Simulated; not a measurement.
# BClFH2InO: inputs that go wrong

Aim: try 4 inputs for BClFH2InO as typed, read how each ends, and find what has to change.

The runs use an electronic-structure code, Gaussian basis; the settings change from run to run.

## 1. The molecule

An earlier PBE0-D4 in a triple-zeta def2 set relaxation fixed the geometry. In takes a core potential in def2 sets; no spin-orbit term is included.

SMILES `FB(Cl)[O][InH2]`, 7 atoms, charge 0, spin multiplicity 1.

Atoms are counted from 1 here; the program's logs count them from 0.

Bond lengths: F1–B2 1.352 Å, B2–Cl3 1.767 Å, B2–O4 1.313 Å, O4–In5 2.038 Å, In5–H6 1.700 Å, In5–H7 1.700 Å. Angles: F1–B2–Cl3 115.6°, F1–B2–O4 121.1°, Cl3–B2–O4 123.3°, B2–O4–In5 122.6°, O4–In5–H6 110.2°, O4–In5–H7 110.2°, H6–In5–H7 139.4°.

Coordinates:

```
F     0.9907   -0.4907   -1.4366
B    -0.1532   -0.9927   -0.9201
Cl   -0.8338   -2.3807   -1.7769
O    -0.7025   -0.4653    0.1491
In    0.1023    1.1360    1.1201
H    -0.5513    2.5822    0.5112
H     1.1479    0.6112    2.3533
```

## 2. Try 1

Input file in.yaml:

```yaml
crystal:
  periodic: [false, false, false]
  atoms:
    - {symbol: F, position_ang: [0.990669, -0.490719, -1.436644]}
    - {symbol: B, position_ang: [-0.153208, -0.992652, -0.920103]}
    - {symbol: Cl, position_ang: [-0.833801, -2.380686, -1.776875]}
    - {symbol: O, position_ang: [-0.702542, -0.465325, 0.149070]}
    - {symbol: In, position_ang: [0.102300, 1.136006, 1.120077]}
    - {symbol: H, position_ang: [-0.551286, 2.582209, 0.511215]}
    - {symbol: H, position_ang: [1.147858, 0.611178, 2.353260]}
basis:
  gaussian: {orbitals: def2-SVP, fitting: {mean_field: cc-pVTZ-jkfit}}
magnetization: {spin_polarized: true, initial_magnetization: 2}
hamiltonian: {xc: {name: LC-wPBE}, pseudopotentials: {relativity: none}}
```

Command:

```
$ dft run in.yaml --threads 4 --pin off --events-out ev --progress --plain --max-ram 10444MiB
```

The program printed:

```text
Functional definition: LC-wPBE
  name "LC-wPBE"
  cite "Vydrov & Scuseria, J. Chem. Phys. 125, 234109 (2006) doi:10.1063/1.2409292"
  cite "Heyd & Scuseria, J. Chem. Phys. 120, 7274 (2004) doi:10.1063/1.1668634"
  cite "Ernzerhof & Perdew, J. Chem. Phys. 109, 3313 (1998) doi:10.1063/1.476928"
  cite "Perdew, Burke & Ernzerhof, Phys. Rev. Lett. 77, 3865 (1996) doi:10.1103/PhysRevLett.77.3865"
  parent pbe
  parameter omega = 0.4/bohr
  exchange = pbe_x_sr(omega) + exact_x_lr(omega)
  correlation = pbe_c
Error: <dir> the basis set cc-pVTZ-JKFIT has no functions for In
```

Run time: 0.1 s. Hardware: 4 threads of Intel Xeon 6975P-C, shared host.

Diagnosis: The program refused the input. The fitting set named has no entry for an element of this molecule. Cure: leave the fitting key out, or name a set that covers all elements and suits the basis. The input also asks for charge 0 and multiplicity 3, not those of the species named; set them back first.

## 3. Try 2

Input file in.yaml:

```yaml
crystal:
  periodic: [false, false, false]
  atoms:
    - {symbol: F, position_ang: [0.990669, -0.490719, -1.436644]}
    - {symbol: B, position_ang: [-0.153208, -0.992652, -0.920103]}
    - {symbol: Cl, position_ang: [-0.833801, -2.380686, -1.776875]}
    - {symbol: O, position_ang: [-0.702542, -0.465325, 0.149070]}
    - {symbol: In, position_ang: [0.102300, 1.136006, 1.120077]}
    - {symbol: H, position_ang: [-0.551286, 2.582209, 0.511215]}
    - {symbol: H, position_ang: [1.147858, 0.611178, 2.353260]}
basis:
  gaussian: {orbitals: STO-3G, final_grid: {core_spheres: 20, valence_spheres: 16, degree: 47}, point_charges: [{charge: 1.00, position_ang: [5.978, 0.548, 0.471]}]}
total_charge: -1
magnetization: {spin_polarized: true, initial_magnetization: 1}
hamiltonian: {xc: {name: M06-2X}}
output: {forces: true}
```

The command is unchanged.

The program printed:

```text
Error: YAML parse error: error: line 15 column 19: hamiltonian.xc: no functional is named "M06-2X"; the names, which are not case-sensitive, are SVWN5, SPW92, PBE, PBE0, PBEsol, revPBE, revPBE0, RPBE, rPW86-PBE, HSE06, wPBEh, LC-wPBE, HISS, HF, BLYP, B3LYP, B3LYP5, BHLYP, CAM-B3LYP, r2SCAN, r2SCANh, r2SCAN0, r2SCAN50, B97, wB97, wB97X, wB97X-V, B97M-V, wB97M-V, B2PLYP, B2GP-PLYP, PBE0-DH, PBE-QIDH
  --> <input>:15:19
   |
13 | total_charge: -1
14 | magnetization: {spin_polarized: true, initial_magnetization: 1}
15 | hamiltonian: {xc: {name: M06-2X}}
   |                   ^ hamiltonian.xc: no functional is named "M06-2X"; the names, which are not case-sensitive, are SVWN5, SPW92, PBE, PBE0, PBEsol, revPBE, revPBE0, RPBE, rPW86-PBE, HSE06, wPBEh, LC-wPBE, HISS, HF, BLYP, B3LYP, B3LYP5, BHLYP, CAM-B3LYP, r2SCAN, r2SCANh, r2SCAN0, r2SCAN50, B97, wB97, wB97X, wB97X-V, B97M-V, wB97M-V, B2PLYP, B2GP-PLYP, PBE0-DH, PBE-QIDH
16 | output: {forces: true}
   |
```

It took 0.05 s on 4 threads of Intel Xeon 6975P-C, shared host.

What is wrong: Refused before any calculation. The method's name isn't one that the program takes here. It also asks for charge -1 and multiplicity 2, another species or state than the molecule above. Fix: name a functional that the program knows, and remove the point charge, and set charge and spin to those of the species named.

## 4. Try 3

Input file in.yaml:

```yaml
crystal:
  periodic: [false, false, false]
  atoms:
    - {symbol: F, position_ang: [1.031434, -0.423773, -1.515083]}
    - {symbol: B, position_ang: [-0.228894, -0.982134, -0.878038]}
    - {symbol: Cl, position_ang: [-0.783553, -2.466196, -1.602735]}
    - {symbol: O, position_ang: [-0.643044, -0.428338, 0.150243]}
    - {symbol: In, position_ang: [0.120533, 1.242436, 1.300475]}
    - {symbol: H, position_ang: [-0.420195, 2.560371, 0.766919]}
    - {symbol: H, position_ang: [1.101080, 0.606977, 2.382686]}
basis:
  gaussian: {orbitals: def2-TZVP}
hamiltonian: {xc: {name: PBE}}
relax: {f_tol: 0.0001, max_steps: 3}
output: {forces: true}
```

The command is unchanged.

The program printed:

```text
Functional definition: PBE
  name "PBE"
  cite "Perdew, Burke & Ernzerhof, Phys. Rev. Lett. 77, 3865 (1996) doi:10.1103/PhysRevLett.77.3865"
  parent pbe
  parameter kappa = 0.804
  parameter beta = 0.06672455060314922
  exchange = pbe_x(kappa = kappa, mu = beta*pi^2/3)
  correlation = pbe_c(beta = beta)
1208 factors; their error is unknown
mean field evaluation 1: about -23154.3278 eV, gradient 7.7e1 eV
mean field evaluation 2: about -23035.7274 eV, gradient 2.0e2 eV
mean field evaluation 4: about -23163.3539 eV, gradient 2.8e1 eV
mean field evaluation 8: about -23164.4731 eV, gradient 1.3e-1 eV
mean field evaluation 16: about -23164.4619 eV, gradient 1.9e-3 eV
mean field -23164.46192669 eV, -851.2782743696 hartree, gradient 5.2e-6 eV, S^2 0.000000; 0 other end points of the search recorded, 0 dependent functions left out
the calculation of the forces begins
reference -23164.46198326 eV, -851.2782764484 hartree; 31, 31 occupied and 161, 161 virtual orbitals, 1208 factors
relax step   1: F+E_penalty+E_count = -23164.46192669 eV  Δ(F+E_penalty+E_count) = +0.000e0 eV  max|allowed force component| = 4.332e0 eV/Å  Δτ_max = 0.0000 Å  (31 SCF iters, accepted)
these checks for a lower state are left out or cut short: starts, cluster_reference, orbital_swaps, neighbouring_geometries, increment
1208 factors; their error is unknown
mean field -23164.98078665 eV, -851.2973421215 hartree, gradient 1.2e-5 eV, S^2 0.000000; 0 other end points of the search recorded, 0 dependent functions left out
the calculation of the forces begins
reference -23164.98084356 eV, -851.2973442129 hartree; 31, 31 occupied and 161, 161 virtual orbitals, 1208 factors
relax step   2: F+E_penalty+E_count = -23164.98078665 eV  Δ(F+E_penalty+E_count) = -5.189e-1 eV  max|allowed force component| = 2.733e0 eV/Å  Δτ_max = 0.1949 Å  (37 SCF iters, accepted)
these checks for a lower state are left out or cut short: starts, cluster_reference, orbital_swaps, neighbouring_geometries, increment
1208 factors; their error is unknown
mean field evaluation 32: about -23165.0966 eV, gradient 4.8e-3 eV
mean field -23165.08759178 eV, -851.3012671374 hartree, gradient 1.2e-5 eV, S^2 0.000000; 0 other end points of the search recorded, 0 dependent functions left out
the calculation of the forces begins
reference -23165.08764923 eV, -851.3012692487 hartree; 31, 31 occupied and 161, 161 virtual orbitals, 1208 factors
relax step   3: F+E_penalty+E_count = -23165.08759178 eV  Δ(F+E_penalty+E_count) = -1.068e-1 eV  max|allowed force component| = 2.480e0 eV/Å  Δτ_max = 0.1949 Å  (36 SCF iters, accepted)
Error: geometry relaxation did not converge after 3 steps: max|allowed force component| = 2.48e0 eV/Å (threshold 1.0e-4). Raise `relax.max_steps` over both its present limit and 3, loosen `relax.f_tol`, or start from a geometry closer to equilibrium. Where this run's directory can be resumed (`checkpoint.write`), a resume goes on for up to `relax.max_steps` more
```

Run time: 3.1 s. Hardware: 4 threads of Intel Xeon 6975P-C, shared host; peak memory 0.26 GiB.

Diagnosis: The run did not converge. The relaxation is allowed too few steps for its threshold. The start was also shaken off the relaxed geometry, so there is far to go. Fix: raise relax.max_steps.

## 5. Try 4

Input file in.yaml:

```yaml
crystal:
  periodic: [false, false, false]
  atoms:
    - {symbol: F, position_ang: [0.990669, -0.490719, -1.436644]}
    - {symbol: B, position_ang: [-0.153208, -0.992652, -0.920103]}
    - {symbol: Cl, position_ang: [-0.833801, -2.380686, -1.776875]}
    - {symbol: O, position_ang: [-0.702542, -0.465325, 0.149070]}
    - {symbol: In, position_ang: [0.102300, 1.136006, 1.120077]}
    - {symbol: H, position_ang: [-0.551286, 2.582209, 0.511215]}
    - {symbol: H, position_ang: [1.147858, 0.611178, 2.353260]}
basis:
  gaussian: {orbitals: STO-3G}
total_charge: 1
magnetization: {spin_polarized: true, initial_magnetization: 2}
hamiltonian: {xc: {name: wB97X}}
output: {forces: true}
```

The command is unchanged.

The program printed:

```text
Error: a molecule whose nuclei and cores have a total charge of 90 cannot have a net charge of 1 together with 2 unpaired electrons
```

Wall time 0.05 s (4 threads of Intel Xeon 6975P-C, shared host).

Diagnosis: The program refused the input. The number of unpaired electrons doesn't fit the electron count. To mend it, make charge and initial_magnetization agree: an even electron count takes an even number of unpaired electrons.

## 6. How the tries ended

| try | level | ended | cause | time |
| --- | --- | --- | --- | --- |
| 1 | LC-wPBE/def2-SVP | refused | the fitting set named has no entry for an element of this molecule | 0.1 s |
| 2 | M06-2X/STO-3G | refused | the method's name isn't one that the program takes here | 0.05 s |
| 3 | PBE/def2-TZVP | not converged | the relaxation is allowed too few steps for its threshold | 3.1 s |
| 4 | wB97X/STO-3G | refused | the number of unpaired electrons doesn't fit the electron count | 0.05 s |

**Reading.** 3 refused, 1 not converged. A refusal costs next to no computing time.
